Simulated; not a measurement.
Crystal: CsEu.

```xyz
2
Lattice="4.4644 0.0000 0.0000 -2.2322 3.8663 0.0000 0.0000 0.0000 8.0086" Properties=species:S:1:pos:R:3 pbc="T T T"
Eu    2.2322    1.2888    0.0000
Cs    0.0000    0.0000    4.0043
```

The cell comes from a database or a generator and needn't be the stable form of this composition.

Below is the output of the program for this cell. Logs are shortened: lines on timing, memory, paths and dates and some standing lists are left out, and cuts for length are marked.

```text
Warning: output.stress: scf.convergence.dr2_threshold = 1e-7 eV (the SCF's general default) is looser than the 2e-10 eV advised for a printed stress (1e-10 eV for each atom of the cell: 2). What an SCF threshold leaves in a stress goes as its square root, and in the free energy as the threshold itself, and one threshold admits the most on a small cell: of the crystals measured, under no hybrid functional and no lock of the moments, on runs that ended without the residual-converged pass, on stresses that held no estimate of that error, the worst erred by over 100 MPa in a component at 1e-7 eV an atom and by under 5 at 1e-10. Set scf.convergence.dr2_threshold to 2e-10 eV or tighter. The threshold is an SCF's pass mark: one that does not reach it within its budget of iterations ends unconverged, or closes short of it on a stop that the run arms, and scf.convergence.dr2_threshold's page says what that costs each kind of run
Warning: RAYON_NUM_THREADS=2 ignored (pool sized by the plan → 2); use --threads N
scf.n_extra_bands = 6 over 26 filled bands (N_el = 26.0): the run solves 32 bands
Engine: dft, x86_64-unknown-linux-gnu
Pseudopotentials: kind: paw_fr
Pseudopotential: Eu, paw_fr, valence charge 17, recommended cutoff 420 eV (normal), Eu.paw#standard-fr
Pseudopotential: Cs, paw_fr, valence charge 9, recommended cutoff 420 eV (normal), Cs.paw#standard-fr
Functional definition: PBE
  parameter kappa = 0.804
  parameter beta = 0.06672455060314922
  exchange = pbe_x(kappa = kappa, mu = beta*pi^2/3)
  correlation = pbe_c(beta = beta)
Crystal: 2 atoms, lattice volume = 138.235 Å³
Basis set: ecut = 420 eV, 2697 PW (Γ), exchange–correlation on 60×60×108 points (8 copies of the dense FFT grid, shifted against one another)
Bands: 32, of which v1, the nominal top of the filled ones, is band 26 counted from 1 (25 counted from 0)
Symmetry: 1 space group operations
Magnetic group: BNS 1.1 (UNI 1), of the structure as read, at distance tolerance 5.2e-5 Å
k-points: 196
Projection manifold: j_resolved (fully-relativistic pseudo-atomic orbitals)
Non-local potential: Eu, projectors of the file, l = 0: 3, l = 1: 4, l = 2: 4, l = 3: 6
Non-local potential: Cs, projectors of the file, l = 0: 3, l = 1: 4, l = 2: 4, l = 3: 4
PAW form: soft (Blöchl's): semilocal exchange-correlation on the pseudo side does not see the compensation charge
PAW one-centre angular grid: Eu, 590 points (default); XC on 64 Gauss nodes
PAW one-centre angular grid: Cs, 194 points (default); XC on 64 Gauss nodes
Initial density: superposition of atomic densities (chi_scale 0.1, normalization cell)
[... 39 lines left out ...]
Internal energy: -14450.122059 eV  (E = F + TS)
E sigma→0 (E₀):  -14450.134520 eV
Entropy (-TS):   -0.024921 eV (-12.460 meV/atom)
Fermi energy:    4.881671 eV
--- Per-component energies (eV) ---
  E_band       = -189.415210
  E_kinetic    = 486.190036
  E_local      = -3127.580168  (includes V_loc(G=0)·N_el)
  E_nonlocal   = 514.335323
  E_hartree    = 1256.147129
  E_xc         = -346.391060
  E_vxc        = -322.593746  (∫ρ·V_xc dr)
  E_paw        = -11473.412769  (= ΣΔE_a)
  E_vpaw       = -252.056815  (= ΣTr[D̂ρ^β])
  E_aug_tail   = -0.000001  (compensation charges beyond the density's cutoff)
  E_ewald      = -1759.410550
  E_smearing   = -0.024921  (= −TS)
  E_closure    = 0.000000  (closes the sum)
  Σ components = -14450.146980   (vs F -14450.146980, Δ=0.00e0)
--- Forces (eV/Å), atoms counted from 1 ---
  atom   1  Eu     0.00000038     0.00000199    -0.00000052
  atom   2  Cs    -0.00000001    -0.00000002     0.00000006
  max |Σ_I F_I| component: 1.97e-6 eV/Å
--- Stress (GPa, compression-positive) ---
       -0.282861       0.000001       0.000000
        0.000001      -0.282861      -0.000001
        0.000007       0.000006      -0.201601
  P = ⅓ Tr σ = -0.2558 GPa (-2.558 kbar)
--- Band table (eV; the first three rows and the last of 196) ---
  k-point 0: bands = ["-37.1689", "-34.0012", "-18.6397", "-18.6183", "-18.1332", "-17.4428", "-14.8104", "-13.6751", "-13.0886", "-12.4886", "-6.4508", "-6.4502", "-4.8831", "-4.8659", "-4.7081", "-4.6849", "1.7329", "2.2961", "4.0305", "4.1165", "4.1908", "4.2223", "4.2663", "4.4018", "4.4503", "4.4739", "4.5783", "5.1545", "5.7608", "6.3458", "6.4510", "6.5215"]
  k-point 1: bands = ["-37.1689", "-34.0012", "-18.6398", "-18.6184", "-18.1331", "-17.4427", "-14.8104", "-13.6750", "-13.0883", "-12.4886", "-6.4520", "-6.4514", "-4.8869", "-4.8696", "-4.7081", "-4.6849", "1.9015", "2.4771", "3.7755", "4.0316", "4.1068", "4.1168", "4.2224", "4.2701", "4.4018", "4.4742", "4.5779", "5.3846", "5.9289", "6.3163", "6.3345", "6.5085"]
  k-point 2: bands = ["-37.1689", "-34.0012", "-18.6399", "-18.6185", "-18.1331", "-17.4425", "-14.8104", "-13.6748", "-13.0880", "-12.4886", "-6.4532", "-6.4525", "-4.8906", "-4.8731", "-4.7081", "-4.6850", "2.1376", "2.7500", "3.3638", "3.6970", "4.0318", "4.1171", "4.2225", "4.2694", "4.4019", "4.4746", "4.5782", "5.6210", "6.1133", "6.2661", "6.3242", "6.3505"]
  k-point 195: bands = ["-37.1674", "-33.9991", "-18.6114", "-18.5899", "-18.1474", "-17.4460", "-14.8407", "-13.6950", "-13.0873", "-12.5304", "-6.5466", "-6.5427", "-4.9921", "-4.9894", "-4.8480", "-4.8448", "2.6634", "3.2604", "4.0283", "4.1166", "4.2016", "4.2739", "4.3759", "4.4422", "4.4782", "4.5638", "4.8693", "5.3937", "5.7156", "5.8677", "6.3779", "6.4506"]
```

What input gives this log?

Band structure with PBE, non-collinear spin, ferromagnetic start, spin-orbit coupling. The files as run (others can give the same):

input.yaml
```yaml
crystal:
  lattice:
    - [4.4644198847, 0.0, 0.0]
    - [-2.2322099423, 3.8663010333, 0.0]
    - [0.0, 0.0, 8.008631]
  atoms:
    - { symbol: Eu, position: [0.6666666667, 0.3333333333, 0.0], spin: 6.999, spin_axis: [4.041, 4.041, 4.041] }
    - { symbol: Cs, position: [0.0, 0.0, 0.5] }
hamiltonian:
  xc: pbe
  pseudopotentials: { kind: paw_fr }
magnetization:
  noncollinear: true
  spin_orbit: true
kpoints:
  mp_grid: { grid: [7, 7, 4] }
  band_path:
    path:
      - [[0.0, 0.0, 0.0], [0.5, 0.0, 0.0], [0.3333333333, 0.3333333333, 0.0], [0.0, 0.0, 0.0], [0.0, 0.0, 0.5], [0.5, 0.0, 0.5], [0.3333333333, 0.3333333333, 0.5], [0.0, 0.0, 0.5]]
      - [[0.5, 0.0, 0.5], [0.5, 0.0, 0.0]]
      - [[0.3333333333, 0.3333333333, 0.0], [0.3333333333, 0.3333333333, 0.5]]
    npoints: 14
scf:
  occupations: { method: fermi_dirac, width: 0.05 }
  n_extra_bands: 6
output:
  forces: true
  stress: true
  eigenvalues: true
  fatbands: false
```

Potentials or basis: built-in PAW.
Run with:
```sh
$ dft run input.yaml --threads 2 --pin off --max-ram 5632MiB --backend cpu --events-out ev --progress --plain --runs-dir out
```

Caveat: without U or exact exchange the f levels are misplaced, which can close gaps and shift moments and volumes; the thresholds are loose for stress.

Run time: the PBE band structure with spin-orbit coupling behind this (2 atoms in its input) took 6.3 min of wall time on 2 threads of Intel Xeon Platinum 8375C (Ice Lake), with a peak memory of 1.7 GiB. The host was shared with other jobs. The program was a development build.
